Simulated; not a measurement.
# TlCl (SMILES [Cl][Tl]) at CCSDT(Q)/ANO-RCC-VDZ (sfX2C)

Aim: a structure relaxation of TlCl. 

The results are computed with an electronic-structure code.

8 further runs of the same task are left out: 2 for a known fault of the program, 4 that didn't finish, 2 set aside as unsound or not needed.

### Step 1. The structure to begin with

The species is TlCl (2 atoms), meant as a singlet with charge 0. SMILES: `[Cl][Tl]`. Geometry: the measured bond length. The run starts from this shape.

Bond lengths: Cl1–Tl2 2.485 Å.

### Step 2. A geometry optimisation at CCSDT(Q)/ANO-RCC-VDZ (sfX2C)

The input, job.yaml:

```yaml
crystal:
  periodic: [false, false, false]
  atoms:
    - {symbol: Cl, position_ang: [0.000000, 0.000000, 0.000000]}
    - {symbol: Tl, position_ang: [0.000000, 0.000000, 2.484826]}
basis:
  gaussian:
    orbitals: ANO-RCC-VDZ.json
correlation:
  method: ccsdt_q
  electrons: outside_noble_gas
relax: {}
```

The basis set ANO-RCC-VDZ is read from a file made from the Basis Set Exchange's data (not shown).

The run is started by

```console
$ dft run job.yaml --threads 1 --pin off --max-ram 2610MiB --events-out events.jsonl --progress --plain --runs-dir runs
```

Q: Predict the results. Wanted: total energy at the end; dipole moment; correlation energy; bond length; T1 diagnostic.

Answer, from the run:

Level: CCSDT(Q)/ANO-RCC-VDZ (sfX2C), 44 core and valence orbitals frozen.

| quantity | value |
| --- | --- |
| total energy at the end | -20708.50385 Eh |
| dipole moment (correlated density) | 6.86 D |
| correlation energy (44 orbitals frozen) | -77.4 mEh |
| bond length | 2.680 Å |
| T1 diagnostic | 0.016 |

**Reading.** At the final geometry: Bond lengths: Cl1–Tl2 2.680 Å. The optimisation took 4 steps and changed the energy by -0.151 eV. The measured bond length is 2.485 Å (Huber and Herzberg, Constants of Diatomic Molecules); the computed value is 0.195 Å (8 %) too high.

**Sources of the measured values.**

Huber and Herzberg, Constants of Diatomic Molecules quotes, for the gas: bond length 2.48483 Å.

Timing: the run behind this (2 atoms in its input) took 4.5 min (wall time) on one thread of Arm Neoverse V1. The host was shared, so the time is rough. The program was a development build.
